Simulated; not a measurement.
# GaP (P6_3mc): cell relaxations under several functionals, by script

Aim: cell relaxations under several functionals, for GaP (P6_3mc), run from a script.

All numbers are computed with the Python package of the program. The levels of theory stand in the script.

## Step 1: The system

It takes space group P6_3mc (No. 186, hexagonal). Conventional cell: a = 3.842 Å, b = 3.842 Å, c = 6.333 Å, α = 90.00°, β = 90.00°, γ = 120.00°. Ga (site symmetry 3m) has 4 P at 2.36 to 2.37 Å as nearest neighbours. P (site symmetry 3m) is surrounded by 4 Ga at 2.36 to 2.37 Å.

The script holds or builds the structure itself.

## Step 2: Script

Input file lattice_gap.py:

```python
'''Relaxed cell of GaP under several functionals.'''

import warnings

import dft as az
import numpy as np

def edges_and_angles(cell):
    cell = np.asarray(cell)
    a, b, c = np.linalg.norm(cell, axis=1)
    cosines = cell[1] @ cell[2] / (b * c), cell[0] @ cell[2] / (a * c), cell[0] @ cell[1] / (a * b)
    return (a, b, c, *np.degrees(np.arccos(cosines)))


def main() -> None:
    warnings.simplefilter('ignore', az.DeckWarning)

    gap = (
        az.Lattice.from_parameters(3.841719, 3.841719, 6.332933, alpha=90.0, beta=90.0, gamma=120.0)
        .atom('Ga', (2 / 3, 1 / 3, 0.500054))
        .atom('Ga', (1 / 3, 2 / 3, 5.4e-05))
        .atom('P', (2 / 3, 1 / 3, 0.873946))
        .atom('P', (1 / 3, 2 / 3, 0.373946))
    )

    setup = (
        gap.calculation()
        .occupations('fixed')  # whole-number filling, right only where there is a gap
        .kpoints(6, 6, 3)  # sampling of the Brillouin zone
        .relax(cell=True)
    )

    levels = [('blyp', 'd3bj'), ('lda', 'none'), ('pbesol', 'd3bj')]
    print('level            a       b       c    alpha   beta  gamma  V/atom  steps')
    for name, dispersion in levels:
        seen = []
        run = setup.functional(name, dispersion=dispersion).session().plan()
        outcome = run.execute(on_event=lambda e: seen.append(e) if e['event'] == 'relax_step' else None)
        cell = outcome.lattice.cell_ang
        label = name if dispersion == 'none' else f'{name}+{dispersion}'
        print('{:13s} {:7.4f} {:7.4f} {:7.4f} {:6.2f} {:6.2f} {:6.2f}'.format(label, *edges_and_angles(cell)), f'{abs(np.linalg.det(cell)) / len(outcome.lattice.sites):7.3f} {len(seen):5d}')


if __name__ == '__main__':
    main()
```

## Step 3: The calls as engine input

The engine receives this input (first run):

```yaml
crystal:
  lattice:
    a: 3.841719
    b: 3.841719
    c: 6.332933
    alpha: 90.0
    beta: 90.0
    gamma: 120.0
  atoms:
    - { symbol: Ga, position: [0.6666666666666666, 0.3333333333333333, 0.500054] }
    - { symbol: Ga, position: [0.3333333333333333, 0.6666666666666666, 5.4e-05] }
    - { symbol: P, position: [0.6666666666666666, 0.3333333333333333, 0.873946] }
    - { symbol: P, position: [0.3333333333333333, 0.6666666666666666, 0.373946] }
kpoints:
  mp_grid:
    grid: [6, 6, 3]
hamiltonian:
  xc: blyp
  dispersion: d3bj
scf:
  occupations:
    method: fixed
relax:
  cell: {}
```

## Step 4: Launch

Started as:

```bash
> python lattice_gap.py
```

Log:

```text
level            a       b       c    alpha   beta  gamma  V/atom  steps
blyp+d3bj      3.8396  3.8396  6.3446  90.00  90.00 120.00  20.251     4
lda            3.7999  3.7999  6.2647  90.00  90.00 120.00  19.584     5
pbesol+d3bj    3.7999  3.7999  6.2635  90.00  90.00 120.00  19.581     5
```

Wall time 30 s (1 thread of Arm Neoverse V1, shared host); peak memory 0.4 GiB.

## Step 5: What changed from run to run

The engine's inputs for the other runs:

Run 2, against run 1:

```diff
@@ -18,2 +18,2 @@
-  xc: blyp
-  dispersion: d3bj
+  xc: lda
+  dispersion: none
```

Run 3, against run 1:

```diff
@@ -18 +18 @@
-  xc: blyp
+  xc: pbesol
```

Lines on the test bed's own set-up are left out of the output.

## Step 6: The engine's runs

The 3 runs, in the order started:

```csv
run,functional,dispersion,energy (eV/atom),final volume (Å³/atom),gap on the mesh (eV),SCF cycles in all,CPU time (s)
1,blyp,d3bj,-2277.4050,20.25,1.40,21,8.6
2,lda,none,-2216.8685,19.58,1.28,28,10
3,pbesol,d3bj,-2242.3010,19.58,1.35,28,10
```

Totals under unlike functionals or potentials can't be compared directly.

## Step 7: The relaxation of run 1, step by step

Relaxation path:

| step | E - E(step 1) (eV/cell) | largest force component (eV/Å) | pressure (GPa) | volume (Å³) |
| --- | --- | --- | --- | --- |
| 1 | 0.0000 | 0.0252 | 0.08 | 80.94 |
| 2 | -0.0002 | 0.0029 | 0.02 | 80.99 |
| 3 | -0.0002 | 0.0023 | 0.01 | 81.01 |
| 4 | -0.0002 | 0.0023 | 0.01 | 81.01 |

Step 1 is the start. Step 4 repeats the geometry before it on a plane-wave basis chosen anew for that cell, so its energy need not be comparable with the rows above.

|  | before | after | change |
| --- | --- | --- | --- |
| a (Å) | 3.842 | 3.840 | -0.1 % |
| b (Å) | 3.842 | 3.840 | -0.1 % |
| c (Å) | 6.333 | 6.345 | +0.2 % |
| volume (Å³/atom) | 20.24 | 20.25 | +0.1 % |
| shortest distance (Å) | 2.357 | 2.358 | 0.0 % |
| space group (0.01 Å) | P6_3mc | P6_3mc | same |

Forces and stress were held to the start's 12 operations: a distortion of lower symmetry was not tested.

## Step 8: How the relaxation of run 3 went

The steps of the relaxation:

| step | E - E(step 1) (eV/cell) | largest force component (eV/Å) | pressure (GPa) | volume (Å³) |
| --- | --- | --- | --- | --- |
| 1 | 0.0000 | 0.0017 | -2.77 | 80.94 |
| 2 | -0.0220 | 0.0026 | -0.80 | 79.04 |
| 3 | -0.0240 | 0.0005 | 0.05 | 78.28 |
| 4 | -0.0240 | 0.0007 | 0.00 | 78.33 |
| 5 | -0.0234 | 0.0007 | 0.00 | 78.33 |

Step 1 is the start. Step 5 repeats the geometry before it on a plane-wave basis chosen anew for that cell, so its energy need not be comparable with the rows above.

|  | before | after | change |
| --- | --- | --- | --- |
| a (Å) | 3.842 | 3.800 | -1.1 % |
| b (Å) | 3.842 | 3.800 | -1.1 % |
| c (Å) | 6.333 | 6.264 | -1.1 % |
| volume (Å³/atom) | 20.24 | 19.58 | -3.2 % |
| shortest distance (Å) | 2.357 | 2.332 | -1.1 % |
| space group (0.01 Å) | P6_3mc | P6_3mc | same |

The run keeps the 12 symmetry operations of the start, so it could not have lowered the symmetry.

## Step 9: Summary of results

```
       quantity                                             value
  runs compared                                                 3
 relaxed volume  19.58 (pbesol d3bj) to 20.25 Å³/atom (blyp d3bj)
gap on the mesh                      1.28 (lda) to 1.40 eV (blyp)
```

From smallest to largest: PBEsol+D3BJ (19.58 Å³ an atom, -3.2 % against the start), LDA (19.58 Å³ an atom, -3.2 % against the start) and BLYP+D3BJ (20.25 Å³ an atom, +0.1 % against the start). The spread is 3.4 % in volume. In run 1, over 2 moves the cell grew by 0.1 % in volume, and the space group stayed P6_3mc. In run 3, the volume shrank by 3.2 % over 3 moves, and the space group stayed P6_3mc. This cell is a computed structure, which may not be the phase found in nature.
